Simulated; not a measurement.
# Hf2N: debugging inputs

The task, for Hf2N: alter the input in ways that users do by mistake, and trace each outcome to its cause.

Program: an electronic-structure code. Level of theory: DFT PBEsol, scalar-relativistic, plane waves, PAW. These are calculated values, not measurements.

2 further runs of the same task are left out: 1 that didn't finish, 1 set aside as unsound or not needed. Runs told in other sessions of the task aren't counted.

## (1) Starting point

It takes space group P4_2/mnm (No. 136, tetragonal). Conventional cell: a = 5.313 Å, b = 5.313 Å, c = 3.242 Å, α = 90.00°, β = 90.00°, γ = 90.00°. Hf (site symmetry m2m) is surrounded by 3 N at 2.22 to 2.23 Å. N (site symmetry mmm) has 6 Hf at 2.22 to 2.23 Å in its first shell of neighbours.

Structure file:

```cif
data_structure
_symmetry_space_group_name_H-M 'P4_2/mnm'
_symmetry_Int_Tables_number 136
_cell_length_a 5.3131
_cell_length_b 5.3131
_cell_length_c 3.2421
_cell_angle_alpha 90.000
_cell_angle_beta 90.000
_cell_angle_gamma 90.000
_cell_volume 91.52
loop_
_atom_site_label
_atom_site_type_symbol
_atom_site_symmetry_multiplicity
_atom_site_Wyckoff_symbol
_atom_site_fract_x
_atom_site_fract_y
_atom_site_fract_z
_atom_site_occupancy
Hf1 Hf 4 f 0.29554 0.29554 0.00000 1
N1 N 2 a 0.00000 0.00000 0.00000 1
```

Source of the structure: the Materials Project (structure only). It is taken as it stands there.

## (2) The base input

Contents of input.yaml:

```yaml
crystal:
  lattice:
    - [5.31312402, 0.0, 0.0]
    - [0.0, 5.31312402, 0.0]
    - [0.0, 0.0, 3.24209839]
  atoms:
    - { symbol: Hf, position: [0.29553637, 0.29553637, 0.0] }
    - { symbol: Hf, position: [0.70446363, 0.70446363, 0.0] }
    - { symbol: Hf, position: [0.79553637, 0.20446363, 0.5] }
    - { symbol: Hf, position: [0.20446363, 0.79553637, 0.5] }
    - { symbol: "N", position: [0.0, 0.0, 0.0] }
    - { symbol: "N", position: [0.5, 0.5, 0.5] }
basis:
  ecutwfc: 420
kpoints:
  mp_grid: { grid: [8, 8, 12] }
hamiltonian:
  xc: pbesol
scf:
  occupations: { method: gaussian, width: 0.1 }
output:
  forces: true
  stress: true
  eigenvalues: true
  populations: true
```

Its results, from an earlier run: -10526.1809 eV/atom at zero smearing, pressure -2.27 GPa, largest force 0.004 eV/Å, no gap on the mesh, in 8 SCF cycles and 48 s.

Besides its fault, a trial may differ from the base in small things (no populations, a cap on cycles, a coarser mesh, a wider smearing) that keep it short.

## (3) Trial 1: the input is changed

input.yaml, as its differences from that of step 2:

```diff
@@ -20,2 +20,3 @@
   occupations: { method: gaussian, width: 0.1 }
+  n_extra_bands: 0
 output:
@@ -24,2 +25 @@
   eigenvalues: true
-  populations: true
```

Run with:

```sh
> dft run input.yaml --threads 1 --pin off --max-ram 2560MiB --backend cpu --events-out ev --progress --plain --runs-dir out
```

Standard output:

```text
Error: inconsistent input (scf.n_extra_bands, scf.occupations.method): n_bands = 57 leaves no empty band above the 57 bands per channel that the deck's 114 electrons occupy, and the occupations search for the Fermi level (a smearing at a finite width, or tetrahedra): a level found among occupied bands alone can fill a metal as an insulator; raise scf.n_extra_bands until at least 58 bands are solved (omitted, it auto-derives to 69) (see scf.n_extra_bands in the input reference)
```

It took 0.21 s on 1 thread of Arm Neoverse V1, shared host; peak memory 0.081 GiB.

**Diagnosis.** The program refused the input before any cycle. The fault is no empty bands beside a smearing. A smearing spreads electrons over states above the Fermi level, and these must be among the bands solved. The cure is more bands, as the default count gives.

## (4) Trial 2: the input is changed

input.yaml, as its differences from that of step 2:

```diff
@@ -13,3 +13,3 @@
 basis:
-  ecutwfc: 420
+  ecutwfc: 90
 kpoints:
@@ -20,2 +20,3 @@
   occupations: { method: gaussian, width: 0.1 }
+  max_iter: 100
 output:
@@ -24,2 +25 @@
   eigenvalues: true
-  populations: true
```

Run with:

```sh
> dft run input.yaml --threads 1 --pin off --max-ram 2560MiB --backend cpu --events-out ev --progress --plain --runs-dir out
```

Standard output, shortened:

```text
Warning: basis.ecutwfc = 90 eV is below the records' recommended 420 eV, and the density's cutoff is lower with it unless basis.ecutrho_ratio is high enough to keep the records' density cutoff: compare with a run at a higher cutoff
Warning: RAYON_NUM_THREADS=1 ignored (pool sized by the plan → 1); use --threads N
[...]
Pseudopotentials: kind: paw
Pseudopotential: Hf, paw, valence charge 26, recommended cutoff 420 eV (normal), Hf.paw
Pseudopotential: N, paw, valence charge 5, recommended cutoff 420 eV (normal), N.paw
Functional definition: PBEsol
[...]
Crystal: 6 atoms, lattice volume = 91.522 Å³
Basis set: ecut = 90 eV, 181 PW (Γ), exchange–correlation on 36×36×24 points (8 copies of the dense FFT grid, shifted against one another)
Bands: 69, of which v1, the nominal top of the filled ones, is band 57 counted from 1 (56 counted from 0)
Symmetry: 16 space group operations
Space group: P42/mnm (ITA 136), of the structure as read, at distance tolerance 4.5e-5 Å
k-points: 105 of 768
[...]
SCF iter   1: F=—  HF=-62211.682750 eV  |F-HF|=—  |Δ(HF+E_count)|=         —  Δρ=1.37e0  dr2=1.31e3  ethr=1.77e-3  ⟨swp⟩=1.0  Hψ=18592  notcnv=0
[...]
SCF iter  12: F=-61057.760845 eV  HF=-61057.760845 eV  |F-HF|=3.12e-9  |Δ(HF+E_count)|=   6.29e-8  Δρ=3.67e-6  dr2=1.18e-8  ethr=8.77e-11  ⟨swp⟩=10.7  Hψ=27231  notcnv=0
[...]
SCF converged after 12 iterations
Free energy (F): -61057.760845 eV
[...]
E sigma→0 (E₀):  -61057.748951 eV
Entropy (-TS):   -0.023789 eV (-3.965 meV/atom)
Fermi energy:    20.194649 eV
[...]
--- Forces (eV/Å), atoms counted from 1 ---
  atom   1  Hf    -4.18556192    -4.18556192    -0.00000000
  atom   2  Hf     4.18556192     4.18556192     0.00000000
  atom   3  Hf    -4.18556192     4.18556192    -0.00000000
  atom   4  Hf     4.18556192    -4.18556192     0.00000000
  atom   5  N      0.00000000    -0.00000000     0.00000000
  atom   6  N      0.00000000     0.00000000     0.00000000
[...]
--- Stress (GPa, compression-positive) ---
      916.738644      -0.000000       0.000000
       -0.000000     916.738644      -0.000000
        0.000000      -0.000000     962.884974
  P = ⅓ Tr σ = 932.1208 GPa (9321.208 kbar)
--- Band table (eV; the first three rows and the last of 105) ---
[...]
```

Wall time 12 s (1 thread of Arm Neoverse V1, shared host); peak memory 0.38 GiB.

**Diagnosis.** The run finishes without an error. The fault is a cutoff far under the potentials' need. The plane waves can't represent the pseudo-wavefunctions. It gives an energy at zero smearing 350 eV per atom above the sound run's, a pressure of 932.1 GPa against -2.3 and a largest force of 5.92 eV/Å against 0.00. Remedy: the recommended cutoff.

## (5) Trial 3: an altered input

input.yaml, as its differences from that of step 2:

```diff
@@ -15,3 +15,3 @@
 kpoints:
-  mp_grid: { grid: [8, 8, 12] }
+  mp_grid: { grid: [1, 1, 1] }
 hamiltonian:
@@ -24,2 +24 @@
   eigenvalues: true
-  populations: true
```

Run with:

```sh
> dft run input.yaml --threads 1 --pin off --max-ram 2560MiB --backend cpu --events-out ev --progress --plain --runs-dir out
```

Standard output, shortened:

```text
Warning: RAYON_NUM_THREADS=1 ignored (pool sized by the plan → 1); use --threads N
[...]
Pseudopotentials: kind: paw
Pseudopotential: Hf, paw, valence charge 26, recommended cutoff 420 eV (normal), Hf.paw
Pseudopotential: N, paw, valence charge 5, recommended cutoff 420 eV (normal), N.paw
Functional definition: PBEsol
[...]
Crystal: 6 atoms, lattice volume = 91.522 Å³
Basis set: ecut = 420 eV, 1811 PW (Γ), exchange–correlation on 72×72×48 points (8 copies of the dense FFT grid, shifted against one another)
Bands: 69, of which v1, the nominal top of the filled ones, is band 57 counted from 1 (56 counted from 0)
Symmetry: 16 space group operations
Space group: P42/mnm (ITA 136), of the structure as read, at distance tolerance 4.5e-5 Å
k-points: 1
[...]
SCF iter   1: F=—  HF=-63152.909191 eV  |F-HF|=—  |Δ(HF+E_count)|=         —  Δρ=3.93e-2  dr2=8.10e-1  ethr=1.77e-3  ⟨swp⟩=5.0  Hψ=203  notcnv=0
[...]
SCF iter   9: F=-63152.754946 eV  HF=-63152.754946 eV  |F-HF|=5.66e-8  |Δ(HF+E_count)|=   1.66e-7  Δρ=7.30e-6  dr2=5.85e-8  ethr=8.77e-11  ⟨swp⟩=9.0  Hψ=333  notcnv=0
[...]
SCF converged after 9 iterations
Free energy (F): -63152.754946 eV
[...]
E sigma→0 (E₀):  -63152.680790 eV
Entropy (-TS):   -0.148312 eV (-24.719 meV/atom)
Fermi energy:    22.046917 eV
[...]
--- Forces (eV/Å), atoms counted from 1 ---
  atom   1  Hf    -0.54383009    -0.54383009     0.00000000
  atom   2  Hf     0.54383009     0.54383009    -0.00000000
  atom   3  Hf    -0.54383009     0.54383009     0.00000000
  atom   4  Hf     0.54383009    -0.54383009    -0.00000000
  atom   5  N      0.00000000     0.00000000     0.00000000
  atom   6  N      0.00000000     0.00000000     0.00000000
[...]
--- Stress (GPa, compression-positive) ---
        6.596288       0.000000      -0.000000
        0.000000       6.596288      -0.000000
       -0.000000      -0.000000      12.566657
  P = ⅓ Tr σ = 8.5864 GPa (85.864 kbar)
--- Band table (eV) ---
[...]
```

It took 1.2 s on 1 thread of Arm Neoverse V1, shared host; peak memory 0.29 GiB.

Cause: The run ends without an error, yet its numbers are not those of the crystal and state that were meant. The fault is one k-point for a metal. One point can't sample a Fermi surface. It gives an energy at zero smearing 734 meV per atom above the sound run's, a pressure of 8.6 GPa against -2.3 and a largest force of 0.77 eV/Å against 0.00. The cure is a converged mesh.

## (6) What came out

| quantity | value |
| --- | --- |
| trial 1 | no empty bands beside a smearing: refused |
| trial 2 | a cutoff far under the potentials' need: converged, wrong result |
| trial 3 | one k-point for a metal: converged, wrong result |

What this shows: Of the 3 altered inputs in this session: 1 refused and 2 finished with a wrong result. Those that finish are the dangerous kind: their numbers look like results, and only the log's warnings or a comparison with a sound run give them away. The runs treat Hf without spin-orbit coupling. The settings are coarse, so take the values as rough.

Counted by bands, a gap of 0.04 eV stays open on the mesh in one run that reads as metallic: the smearing reaches across it.
